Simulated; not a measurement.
# GeH2 (triplet): one geometry, many settings at distance Ge1–H2 = 4.120 Å

Aim: run GeH2 (triplet) at one geometry under a spread of methods and options, and see what each costs and gives.

Method: the settings change from run to run; program: unnamed code, Gaussian basis.

21 further runs of the same task are left out: 17 that didn't finish, 4 set aside as unsound or not needed.

### 1 The geometry

The geometry derives from a PBE0/def2-TZVP stationary point (not a proven minimum). One bond is set to the value named and the two fragments are kept rigid. No spin-orbit coupling is included. The filled d shell of Ge may be among the frozen orbitals whatever the setting's name suggests; the logs give the count.

3 atoms, charge 0, spin multiplicity 3.

Atoms are counted from 1 here; the program's logs count them from 0.

Bond lengths: Ge1–H3 1.541 Å.

As a file:

```xyz
3
GeH2
Ge    0.0000   -0.0382    0.0302
H     0.0000    2.0206   -3.5386
H     0.0000    0.7316    1.3646
```

### 2 BCCD/cc-pVDZ

in.yaml

```yaml
crystal:
  periodic: [false, false, false]
  atoms:
    - {symbol: Ge, position_ang: [0.000000, -0.038190, 0.030166]}
    - {symbol: H, position_ang: [0.000000, 2.020611, -3.538551]}
    - {symbol: H, position_ang: [0.000000, 0.731629, 1.364567]}
basis:
  gaussian: {orbitals: cc-pVDZ}
magnetization: {spin_polarized: false, initial_magnetization: 2}
hamiltonian: {xc: {name: B3LYP}}
correlation: {method: bccd, electrons: outside_noble_gas}
scf: {lower_state_search: full}
output: {forces: true}
```

Launch:

```console
> dft run in.yaml --threads 1 --pin off --events-out ev --progress --plain --max-ram 2393MiB
```

The log of the run (excerpt; [...] marks lines left out):

```text
Functional definition: B3LYP
  name "B3LYP"
  cite "Stephens, Devlin, Chabalowski & Frisch, J. Phys. Chem. 98, 11623 (1994) doi:10.1021/j100096a001"
  cite "Becke, Phys. Rev. A 38, 3098 (1988) doi:10.1103/PhysRevA.38.3098"
  cite "Lee, Yang & Parr, Phys. Rev. B 37, 785 (1988) doi:10.1103/PhysRevB.37.785"
  cite "Vosko, Wilk & Nusair, Can. J. Phys. 58, 1200 (1980) doi:10.1139/p80-159"
[...]
416 factors; integrals over basis functions are off by at most 1.2e-3 eV
[...]
mean field -56546.52953999 eV, -2078.0466319804 hartree, gradient 7.7e-10 eV, S^2 2.000000; 10 other end points of the search recorded, 0 dependent functions left out
[...]
14 core orbitals not correlated: weight in the atoms' cores, before any rotation towards them, 0.999 or more for the frozen orbitals, at most 0.000 for the correlated occupied ones
reference -56500.30373702 eV, -2076.3478650542 hartree; 4, 2 occupied and 19, 21 virtual orbitals, 416 factors
second order -1.74390051 eV of doubles, -0.13945630 eV of singles
cycle   1  -2.26579433 eV  change   -3.8e-1 eV  update   5.2e-2
[...]
cycle   4  -2.42479653 eV  change   1.6e-10 eV  update   5.9e-9
[...]
Total energy: -56502.72853356 eV, -2076.4369746832 hartree
Atom 0 at     0.000000    -0.038190     0.030166 Å, force     0.000000    -0.511003    -0.882798 eV/Å
Atom 1 at     0.000000     2.020611    -3.538551 Å, force     0.000000     0.000117     0.001330 eV/Å
Atom 2 at     0.000000     0.731629     1.364567 Å, force    -0.000000     0.510886     0.881468 eV/Å
Dipole moment:     0.000000     0.011700     0.018220 e Å
```

Wall time 13 s (1 thread of Arm Neoverse V1, shared host).

From the report: correlation -2.4248 eV; largest double amplitude 0.07.

### 3 NEVPT4(SD)(2,3)/STO-3G

in.yaml

```yaml
crystal:
  periodic: [false, false, false]
  atoms:
    - {symbol: Ge, position_ang: [0.000000, -0.038190, 0.030166]}
    - {symbol: H, position_ang: [0.000000, 2.020611, -3.538551]}
    - {symbol: H, position_ang: [0.000000, 0.731629, 1.364567]}
basis:
  gaussian: {orbitals: STO-3G}
magnetization: {spin_polarized: false, initial_magnetization: 2}
correlation: {method: fic_nevpt4_sd, electrons: all, active_space: {window: {electrons: 2, orbitals: 3}, states: [{multiplicity: 3, weights: [0.5, 0.5]}], root: 0}}
accuracy: high
```

The command is unchanged.

The log of the run (excerpt; [...] marks lines left out):

```text
Functional definition: HF
  name "HF"
  cite "Fock, Z. Phys. 61, 126 (1930) doi:10.1007/BF01340294"
  parent pbe
[...]
223 factors; integrals over basis functions are off by at most 6.3e-9 eV
[...]
mean field -55856.54519003 eV, -2052.6901748075 hartree, gradient 1.5e-8 eV, S^2 2.000000; 6 other end points of the search recorded, 0 dependent functions left out
reference -55856.54519003 eV, -2052.6901748075 hartree; 18, 16 occupied and 2, 4 virtual orbitals, 223 factors
state -55856.54500468 eV, -2052.6901679959 hartree
state -55856.54369099 eV, -2052.6901197188 hartree
state -55856.54500468 eV, -2052.6901679959 hartree; corrected -55857.36853146 eV, -2052.7204320470 hartree
state -55856.54369099 eV, -2052.6901197188 hartree; corrected -55857.36723432 eV, -2052.7203843777 hartree
Total energy: -55857.36853146 eV, -2052.7204320470 hartree
```

Run time: 0.51 s. Hardware: 1 thread of Arm Neoverse V1, shared host.

From the report: 4 determinants; active occupations (of the averaged states) 1.00, 0.50, 0.50.

### 4 NEVPT4(SD)(2,3)/def2-mTZVP

in.yaml

```yaml
crystal:
  periodic: [false, false, false]
  atoms:
    - {symbol: Ge, position_ang: [0.000000, -0.038190, 0.030166]}
    - {symbol: H, position_ang: [0.000000, 2.020611, -3.538551]}
    - {symbol: H, position_ang: [0.000000, 0.731629, 1.364567]}
basis:
  gaussian: {orbitals: def2-mTZVP, fitting: {mean_field: def2-universal-jkfit}}
magnetization: {spin_polarized: false, initial_magnetization: 2}
hamiltonian: {pseudopotentials: {relativity: none}}
correlation: {method: fic_nevpt4_sd, electrons: outside_noble_gas, active_space: {window: {electrons: 2, orbitals: 3}}}
```

Launched as before.

The log of the run (excerpt; [...] marks lines left out):

```text
Functional definition: HF
  name "HF"
  cite "Fock, Z. Phys. 61, 126 (1930) doi:10.1007/BF01340294"
  parent pbe
[...]
302 factors; integrals over basis functions are off by at most 1.5e0 eV
[...]
mean field -56501.31560394 eV, -2076.3850504776 hartree, gradient 1.7e-6 eV, S^2 2.000000; 6 other end points of the search recorded, 0 dependent functions left out
reference -56501.31560394 eV, -2076.3850504776 hartree; 18, 16 occupied and 24, 26 virtual orbitals, 302 factors
state -56501.31560394 eV, -2076.3850504776 hartree
state -56501.31560394 eV, -2076.3850504776 hartree; corrected -56503.41658513 eV, -2076.4622601124 hartree
WARN: 1 active orbitals are nearly empty or full. The corrections depend on them more than the energy does, and are more stable in an active space without them
Total energy: -56503.41658513 eV, -2076.4622601124 hartree
```

Wall time 2.3 s (1 thread of Arm Neoverse V1, shared host).

From the report: 4 determinants; active occupations 1.00, 1.00, 0.00. The report marks this result as in doubt.

### 5 CCSD on UHF/cc-pVDZ

in.yaml

```yaml
crystal:
  periodic: [false, false, false]
  atoms:
    - {symbol: Ge, position_ang: [0.000000, -0.038190, 0.030166]}
    - {symbol: H, position_ang: [0.000000, 2.020611, -3.538551]}
    - {symbol: H, position_ang: [0.000000, 0.731629, 1.364567]}
basis:
  gaussian: {orbitals: cc-pVDZ, point_charges: [{charge: -1.00, position_ang: [2.877, -0.618, -0.895]}]}
magnetization: {spin_polarized: true, initial_magnetization: 2}
correlation: {method: ccsd, electrons: outside_noble_gas}
```

Launched as before.

The log of the run (excerpt; [...] marks lines left out):

```text
Functional definition: HF
  name "HF"
  cite "Fock, Z. Phys. 61, 126 (1930) doi:10.1007/BF01340294"
  parent pbe
[...]
416 factors; integrals over basis functions are off by at most 1.2e-3 eV
[...]
mean field -56501.34719384 eV, -2076.3862113851 hartree, gradient 1.5e-6 eV, S^2 2.017273; 12 other end points of the search recorded, 0 dependent functions left out
determinant -56501.34719384 eV, -2076.3862113851 hartree, with singles and doubles -56503.54179907 eV, -2076.4668616398 hartree
determinant -56500.70472137 eV, -2076.3626009571 hartree, with singles and doubles -56502.94666652 eV, -2076.4449909219 hartree
determinant -56499.68695986 eV, -2076.3251989116 hartree, with singles and doubles -56501.38557327 eV, -2076.3876218029 hartree
determinant -56498.41409674 eV, -2076.2784220545 hartree, with singles and doubles -56500.50712196 eV, -2076.3553393128 hartree
determinant -56498.41079320 eV, -2076.2783006518 hartree, with singles and doubles -56500.67295846 eV, -2076.3614336919 hartree
determinant -56498.38923998 eV, -2076.2775085857 hartree, with singles and doubles -56500.43998936 eV, -2076.3528722351 hartree
determinant -56497.86905181 eV, -2076.2583920230 hartree, with singles and doubles -56500.05743043 eV, -2076.3388134541 hartree
14 core orbitals not correlated: weight in the atoms' cores, before any rotation towards them, 1.000 or more for the frozen orbitals, at most 0.000 for the correlated occupied ones
reference -56501.34719384 eV, -2076.3862113851 hartree; 4, 2 occupied and 19, 21 virtual orbitals, 416 factors
second order -1.62380737 eV of doubles, -0.00000000 eV of singles
cycle   1  -2.19499833 eV  change   -3.9e-4 eV  update   9.1e-4
[...]
cycle   9  -2.19539511 eV  change    6.8e-6 eV  update   7.0e-6
Total energy: -56503.54258895 eV, -2076.4668906673 hartree
```

It took 2.1 s on 1 thread of Arm Neoverse V1, shared host.

From the report: ⟨S²⟩ of the determinant 2.017 (pure triplet: 2.00); correlation -2.1954 eV; T1 0.017; largest double amplitude 0.07.

### 6 CASSCF(2,8)/def2-SVP

in.yaml

```yaml
crystal:
  periodic: [false, false, false]
  atoms:
    - {symbol: Ge, position_ang: [0.000000, -0.038190, 0.030166]}
    - {symbol: H, position_ang: [0.000000, 2.020611, -3.538551]}
    - {symbol: H, position_ang: [0.000000, 0.731629, 1.364567]}
basis:
  gaussian: {orbitals: def2-SVP}
magnetization: {spin_polarized: false, initial_magnetization: 2}
correlation: {active_space: {window: {electrons: 2, orbitals: 8}}}
```

The command is unchanged.

The log of the run:

```text
Functional definition: HF
  name "HF"
  cite "Fock, Z. Phys. 61, 126 (1930) doi:10.1007/BF01340294"
  parent pbe
  exchange = exact_x
  correlation = 0
421 factors; integrals over basis functions are off by at most 1.0e-3 eV
mean field evaluation 1: about -56493.6402 eV, gradient 7.3e0 eV
mean field evaluation 2: about -56493.6432 eV, gradient 7.3e0 eV
mean field evaluation 4: about -56494.1843 eV, gradient 2.0e0 eV
mean field evaluation 8: about -56494.2372 eV, gradient 1.2e-1 eV
mean field evaluation 16: about -56494.2256 eV, gradient 1.3e-1 eV
mean field evaluation 32: about -56494.2372 eV, gradient 3.1e-2 eV
mean field evaluation 64: about -56494.2257 eV, gradient 1.5e-3 eV
mean field -56494.23744673 eV, -2076.1249329979 hartree, gradient 8.0e-7 eV, S^2 2.000000; 6 other end points of the search recorded, 0 dependent functions left out
reference -56494.23744673 eV, -2076.1249329979 hartree; 18, 16 occupied and 24, 26 virtual orbitals, 421 factors
state -56494.23783442 eV, -2076.1249472453 hartree
Total energy: -56494.23783442 eV, -2076.1249472453 hartree
```

Run time: 20 s. Hardware: 1 thread of Arm Neoverse V1, shared host.

From the report: 64 determinants; active occupations 1.00, 1.00, 0.00, 0.00, 0.00, 0.00, 0.00, 0.00.

### 7 All runs side by side

Where basis and cores are those of an earlier FCI/cc-pVDZ run (-56502.9449 eV), and the state is the same kind, the miss against it is given. † marks a result that the program doubts.

```tsv
level	correlated	functions	energy (eV)	from FCI (meV)	time
BCCD/cc-pVDZ (on B3LYP orbitals)	outside noble gas	37	-56502.7285	216.3	13 s
NEVPT4(SD)(2,3)/STO-3G (lowest root of an average)	all	20	-55857.3685		0.51 s
NEVPT4(SD)(2,3)/def2-mTZVP †	outside noble gas	42	-56503.4166		2.3 s
CCSD on UHF/cc-pVDZ (beside a point charge)	outside noble gas	37	-56503.5426		2.1 s
CASSCF(2,8)/def2-SVP		42	-56494.2378		20 s
```

### 8 Results

```
quantity                                                       value
    runs                                                           5
quickest  NEVPT4(SD)(2,3)/STO-3G (lowest root of an average), 0.51 s
 slowest                                  CASSCF(2,8)/def2-SVP, 20 s
```

What this shows: Total energies in different bases, with other cores or another treatment of relativity can't be set against each other. CASSCF(2,8)/def2-SVP took 38 times as long as NEVPT4(SD)(2,3)/STO-3G (lowest root of an average); the jobs differ in more than the method. Cores frozen from Kohn-Sham orbitals shift the total energy.
